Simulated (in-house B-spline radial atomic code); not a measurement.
# Pu⁷⁺: binding energies from hole states

How tightly is each shell of Pu⁷⁺ bound, and how much do the other electrons relax when one leaves?

The numbers are computed with in-house B-spline radial atomic code version 1 (Dirac-Hartree-Fock, average of configuration, Fermi nucleus, basis-set limit), except any that are marked as measured or tabulated.

### Step 1. What is computed

| Property | Result |
| --- | --- |
| element | plutonium (Z = 94) |
| charge | +7 |
| electrons | 87 |
| configuration | [Xe] 4f14 5d10 5f3 6s2 6p4 |
| Hamiltonian | Dirac-Coulomb |
| nucleus | Fermi, rms radius 5.895 fm |

The outer shells:

[Xe] 4f14 5d10 5f3 6s2 6p4
```
[Xe] core
4f [↑↓][↑↓][↑↓][↑↓][↑↓][↑↓][↑↓]
5d [↑↓][↑↓][↑↓][↑↓][↑↓]
5f [↑ ][↑ ][↑ ][  ][  ][  ][  ]
6s [↑↓]
6p [↑↓][↑ ][↑ ]
```

The boxes draw the filling by Hund's rule, which heavy ions in jj coupling don't follow; these runs average over all states of the configuration.

Settings, as recorded:

```ini
Z = 94
electrons = 87.0
configuration = [Xe] 4f14 5d10 5f3 6s2 6p4
hamiltonian = dirac
method = hf
spin_polarised = False
nucleus = fermi
rms_radius = 5.8948
mass_number = 244
atomic_mass = 244.064204401
speed_of_light = 137.035999084
```

This reference run was done before. Its total energy is -29645.181459 hartree, and its levels are (the highest eight at most):

```tsv
orbital	occupation	energy (eV)	<r> (bohr)
5p3/2	4	-328.96	0.7409
5d3/2	4	-219.92	0.8180
5d5/2	6	-209.93	0.8440
6s1/2	2	-142.47	1.347
6p1/2	1.33333	-118.78	1.449
6p3/2	2.66667	-104.75	1.604
5f5/2	1.28571	-97.536	1.113
5f7/2	1.71429	-96.303	1.130
```

### Step 2. The 5s hole

The settings differ from step 1 so:

```diff
@@ -1,4 +1,4 @@
 Z = 94
-electrons = 87.0
-configuration = [Xe] 4f14 5d10 5f3 6s2 6p4
+electrons = 86.0
+configuration = 1s2 2s2 2p6 3s2 3p6 3d10 4s2 4p6 4d10 4f14 5s1 5p6 5d10 5f3 6s2 6p4
 hamiltonian = dirac
```

From the run's result record (rounded, not every field):

```text
status: converged
iterations: 10
energy [hartree]: {"total": -29628.2469869, "kinetic": 36631.4182125, "nuclear": -76415.5834337, "coulomb": 10632.7765625, "exact_exchange": -476.858328116}
breit [hartree]: {"gaunt": 45.44327, "retardation": -4.780791, "frequency_dependence": -1.117094}
qed [hartree]: {"self_energy": 37.18256, "uehling": -9.576314, "wichmann_kroll": 0.5226756}
total_with_corrections [hartree]: -29560.5351853
orbitals [hartree, bohr; first row names the columns]:
  - ["name", "occ", "eps", "<r>"]
  - ["1s1/2", 2.0, -4513.4732, 0.013227]
  - ["2s1/2", 2.0, -860.77379, 0.054677]
  - ["2p1/2", 2.0, -829.9014, 0.044194]
  - ["2p3/2", 4.0, -673.12751, 0.05466]
  - ["3s1/2", 2.0, -225.44558, 0.14237]
  - ["3p1/2", 2.0, -211.41512, 0.13369]
  - ["3p3/2", 4.0, -174.72452, 0.15241]
  - ["3d3/2", 4.0, -152.69789, 0.13146]
  - ["3d5/2", 6.0, -145.39781, 0.13696]
  - ["4s1/2", 2.0, -63.258446, 0.30907]
  - ["4p1/2", 2.0, -56.867291, 0.30687]
  - ["4p3/2", 4.0, -47.064281, 0.34222]
  - ["4d3/2", 4.0, -36.843426, 0.33828]
  - ["4d5/2", 6.0, -35.03909, 0.34894]
  - ["4f5/2", 6.0, -21.553691, 0.33647]
  - ["4f7/2", 8.0, -21.080777, 0.34167]
  - ["5s1/2", 1.0, -18.163167, 0.6426]
  - ["5p1/2", 2.0, -15.355393, 0.66364]
  - ["5p3/2", 4.0, -12.947026, 0.73664]
  - ["5d3/2", 4.0, -8.9758237, 0.80775]
  - ["5d5/2", 6.0, -8.5979205, 0.83261]
  - ["5f5/2", 1.2857, -4.3863388, 1.0602]
  - ["5f7/2", 1.7143, -4.3343319, 1.0751]
  - ["6s1/2", 2.0, -5.9151662, 1.3138]
  - ["6p1/2", 1.3333, -5.0213105, 1.4077]
  - ["6p3/2", 2.6667, -4.4590076, 1.5524]
sum_r [bohr^k]: {"-1": 813.1093, "1": 38.74563, "2": 34.03603}
energy_minus_base [hartree]: 16.934472
energy_minus_base_with_corrections [hartree]: 16.8839608
```

Wall time 2.9 s (1 thread, shared host).

energy_minus_base is the energy less that of the reference run.

### Step 3. The 5p1/2 hole

In configurations, a minus sign after the shell means j = l − 1/2 and a plus sign j = l + 1/2; the count of electrons follows.

Settings, as recorded:

```ini
Z = 94
electrons = 86.0
configuration = 1s2 2s2 2p6 3s2 3p6 3d10 4s2 4p6 4d10 4f14 5s2 5p-1 5p+4 5d10 5f3 6s2 6p4
hamiltonian = dirac
method = hf
spin_polarised = False
nucleus = fermi
rms_radius = 5.8948
mass_number = 244
atomic_mass = 244.064204401
speed_of_light = 137.035999084
```

Results of the run:

```text
status: converged
iterations: 10
energy [hartree]: {"total": -29630.8728843, "kinetic": 36635.2680496, "nuclear": -76423.5742733, "coulomb": 10634.5861279, "exact_exchange": -477.152788392}
breit [hartree]: {"gaunt": 45.42532, "retardation": -4.779167, "frequency_dependence": -1.117751}
qed [hartree]: {"self_energy": 37.21569, "uehling": -9.584771, "wichmann_kroll": 0.5230844}
total_with_corrections [hartree]: -29563.1529239
orbitals [hartree, bohr; first row names the columns]:
  - ["name", "occ", "eps", "<r>"]
  - ["1s1/2", 2.0, -4513.4823, 0.013226]
  - ["2s1/2", 2.0, -860.7692, 0.054675]
  - ["2p1/2", 2.0, -829.86653, 0.044195]
  - ["2p3/2", 4.0, -673.11233, 0.05466]
  - ["3s1/2", 2.0, -225.43672, 0.14235]
  - ["3p1/2", 2.0, -211.36883, 0.1337]
  - ["3p3/2", 4.0, -174.70147, 0.1524]
  - ["3d3/2", 4.0, -152.66566, 0.13146]
  - ["3d5/2", 6.0, -145.37196, 0.13696]
  - ["4s1/2", 2.0, -63.262454, 0.30875]
  - ["4p1/2", 2.0, -56.805754, 0.30725]
  - ["4p3/2", 4.0, -47.046837, 0.34232]
  - ["4d3/2", 4.0, -36.804552, 0.33822]
  - ["4d5/2", 6.0, -35.017237, 0.34903]
  - ["4f5/2", 6.0, -21.519138, 0.33643]
  - ["4f7/2", 8.0, -21.055642, 0.34179]
  - ["5s1/2", 2.0, -17.990267, 0.6396]
  - ["5p1/2", 1.0, -15.487446, 0.67108]
  - ["5p3/2", 4.0, -13.00996, 0.73562]
  - ["5d3/2", 4.0, -8.8964856, 0.81047]
  - ["5d5/2", 6.0, -8.6109084, 0.83211]
  - ["5f5/2", 1.2857, -4.3656536, 1.0644]
  - ["5f7/2", 1.7143, -4.3350647, 1.0751]
  - ["6s1/2", 2.0, -5.9251857, 1.3154]
  - ["6p1/2", 1.3333, -5.0118661, 1.4036]
  - ["6p3/2", 2.6667, -4.4627918, 1.5518]
sum_r [bohr^k]: {"-1": 813.1945, "1": 38.73261, "2": 34.01908}
energy_minus_base [hartree]: 14.3085746
energy_minus_base_with_corrections [hartree]: 14.2662221
```

Wall time 3.3 s (1 thread, shared host).

### Step 4. The 5p3/2 hole

Settings, as recorded:

```ini
Z = 94
electrons = 86.0
configuration = 1s2 2s2 2p6 3s2 3p6 3d10 4s2 4p6 4d10 4f14 5s2 5p-2 5p+3 5d10 5f3 6s2 6p4
hamiltonian = dirac
method = hf
spin_polarised = False
nucleus = fermi
rms_radius = 5.8948
mass_number = 244
atomic_mass = 244.064204401
speed_of_light = 137.035999084
```

Results of the run:

```text
status: converged
iterations: 10
energy [hartree]: {"total": -29633.2280407, "kinetic": 36644.4816869, "nuclear": -76440.9481855, "coulomb": 10640.5431678, "exact_exchange": -477.30470993}
breit [hartree]: {"gaunt": 45.44799, "retardation": -4.779319, "frequency_dependence": -1.113235}
qed [hartree]: {"self_energy": 37.21623, "uehling": -9.586465, "wichmann_kroll": 0.523192}
total_with_corrections [hartree]: -29565.4821242
orbitals [hartree, bohr; first row names the columns]:
  - ["name", "occ", "eps", "<r>"]
  - ["1s1/2", 2.0, -4513.3328, 0.013227]
  - ["2s1/2", 2.0, -860.66526, 0.054676]
  - ["2p1/2", 2.0, -829.78186, 0.044194]
  - ["2p3/2", 4.0, -673.00093, 0.054661]
  - ["3s1/2", 2.0, -225.34405, 0.14235]
  - ["3p1/2", 2.0, -211.30087, 0.13369]
  - ["3p3/2", 4.0, -174.60088, 0.15242]
  - ["3d3/2", 4.0, -152.58029, 0.13146]
  - ["3d5/2", 6.0, -145.27747, 0.13696]
  - ["4s1/2", 2.0, -63.175503, 0.30882]
  - ["4p1/2", 2.0, -56.764221, 0.30693]
  - ["4p3/2", 4.0, -46.948258, 0.34283]
  - ["4d3/2", 4.0, -36.73945, 0.33845]
  - ["4d5/2", 6.0, -34.930502, 0.34912]
  - ["4f5/2", 6.0, -21.447826, 0.33674]
  - ["4f7/2", 8.0, -20.972114, 0.3419]
  - ["5s1/2", 2.0, -17.962354, 0.63951]
  - ["5p1/2", 2.0, -15.389403, 0.66372]
  - ["5p3/2", 3.0, -12.995321, 0.72873]
  - ["5d3/2", 4.0, -8.9517657, 0.80895]
  - ["5d5/2", 6.0, -8.5276951, 0.8352]
  - ["5f5/2", 1.2857, -4.3693101, 1.0644]
  - ["5f7/2", 1.7143, -4.3057534, 1.0816]
  - ["6s1/2", 2.0, -5.9173647, 1.3173]
  - ["6p1/2", 1.3333, -5.0180282, 1.4092]
  - ["6p3/2", 2.6667, -4.4559067, 1.5625]
sum_r [bohr^k]: {"-1": 813.3793, "1": 38.7017, "2": 33.99877}
energy_minus_base [hartree]: 11.9534182
energy_minus_base_with_corrections [hartree]: 11.9370218
```

Wall time 3.5 s (1 thread, shared host).

### Step 5. The 5d3/2 hole

Settings, as recorded:

```ini
Z = 94
electrons = 86.0
configuration = 1s2 2s2 2p6 3s2 3p6 3d10 4s2 4p6 4d10 4f14 5s2 5p6 5d-3 5d+6 5f3 6s2 6p4
hamiltonian = dirac
method = hf
spin_polarised = False
nucleus = fermi
rms_radius = 5.8948
mass_number = 244
atomic_mass = 244.064204401
speed_of_light = 137.035999084
```

Results of the run:

```text
status: converged
iterations: 10
energy [hartree]: {"total": -29637.213272, "kinetic": 36648.7719333, "nuclear": -76453.728703, "coulomb": 10645.6634799, "exact_exchange": -477.919982181}
breit [hartree]: {"gaunt": 45.46183, "retardation": -4.782762, "frequency_dependence": -1.116552}
qed [hartree]: {"self_energy": 37.22113, "uehling": -9.586383, "wichmann_kroll": 0.5231918}
total_with_corrections [hartree]: -29569.4552945
orbitals [hartree, bohr; first row names the columns]:
  - ["name", "occ", "eps", "<r>"]
  - ["1s1/2", 2.0, -4513.2114, 0.013227]
  - ["2s1/2", 2.0, -860.58767, 0.054676]
  - ["2p1/2", 2.0, -829.68551, 0.044194]
  - ["2p3/2", 4.0, -672.93174, 0.054661]
  - ["3s1/2", 2.0, -225.27768, 0.14235]
  - ["3p1/2", 2.0, -211.22717, 0.13369]
  - ["3p3/2", 4.0, -174.54051, 0.15241]
  - ["3d3/2", 4.0, -152.49932, 0.13147]
  - ["3d5/2", 6.0, -145.21246, 0.13696]
  - ["4s1/2", 2.0, -63.116949, 0.3088]
  - ["4p1/2", 2.0, -56.685619, 0.30698]
  - ["4p3/2", 4.0, -46.900821, 0.34246]
  - ["4d3/2", 4.0, -36.650091, 0.33894]
  - ["4d5/2", 6.0, -34.871222, 0.34921]
  - ["4f5/2", 6.0, -21.371663, 0.33674]
  - ["4f7/2", 8.0, -20.90874, 0.34207]
  - ["5s1/2", 2.0, -17.994261, 0.64019]
  - ["5p1/2", 2.0, -15.28241, 0.66377]
  - ["5p3/2", 4.0, -12.956259, 0.73687]
  - ["5d3/2", 3.0, -8.9235376, 0.80972]
  - ["5d5/2", 6.0, -8.5604615, 0.83485]
  - ["5f5/2", 1.2857, -4.3023348, 1.075]
  - ["5f7/2", 1.7143, -4.3048274, 1.0824]
  - ["6s1/2", 2.0, -5.9110745, 1.3183]
  - ["6p1/2", 1.3333, -5.0024497, 1.413]
  - ["6p3/2", 2.6667, -4.454576, 1.5549]
sum_r [bohr^k]: {"-1": 813.5153, "1": 38.6601, "2": 33.93672}
energy_minus_base [hartree]: 7.96818687
energy_minus_base_with_corrections [hartree]: 7.96385157
```

It took 3.2 s on 1 thread, shared host.

Radial density 4πr²n(r) and radial functions P(r) = rR(r):

```tsv
r (bohr)	4πr²n	5d5/2	5f7/2	6p3/2
0.00149	42.09	0.0001	0.0000	0.0032
0.00229	67.88	0.0002	0.0000	0.0070
0.00352	100.9	0.0006	0.0000	0.0147
0.00543	133.0	0.0020	0.0000	0.0303
0.00836	147.6	0.0064	0.0001	0.0590
0.0129	136.7	0.0199	0.0004	0.1057
0.0198	130.7	0.0564	0.0017	0.1637
0.0305	165.7	0.1438	0.0075	0.1962
0.0470	178.3	0.3066	0.0292	0.1207
0.0725	147.7	0.4834	0.0974	-0.1069
0.112	178.5	0.4012	0.2571	-0.2692
0.172	123.0	-0.1897	0.4782	0.0153
0.265	128.5	-0.7181	0.5161	0.3798
0.408	77.22	-0.0621	0.0450	-0.0989
0.628	40.85	1.1214	-0.7364	-0.5512
0.967	21.78	1.0922	-1.0596	0.3158
1.49	8.287	0.3508	-0.6777	0.9865
2.29	1.038	0.0348	-0.1921	0.4765
3.53	0.009238	0.0007	-0.0162	0.0512
5.44	1.494e-06	0.0000	-0.0002	0.0007
```

On the record's full grid the radial density has clear maxima near r = 0.0084, 0.038, 0.11, 0.27 bohr.

X-ray form factor of the spherical density:

```tsv
sinθ/λ (1/Å)	f (electrons)
0	86.000
0.1	83.603
0.2	77.498
0.3	69.961
0.4	62.775
0.6	51.379
0.8	42.973
1	36.485
1.4	27.093
1.8	20.621
2.5	14.685
4	9.190
6	5.298
```

[end of part 1 of 2]
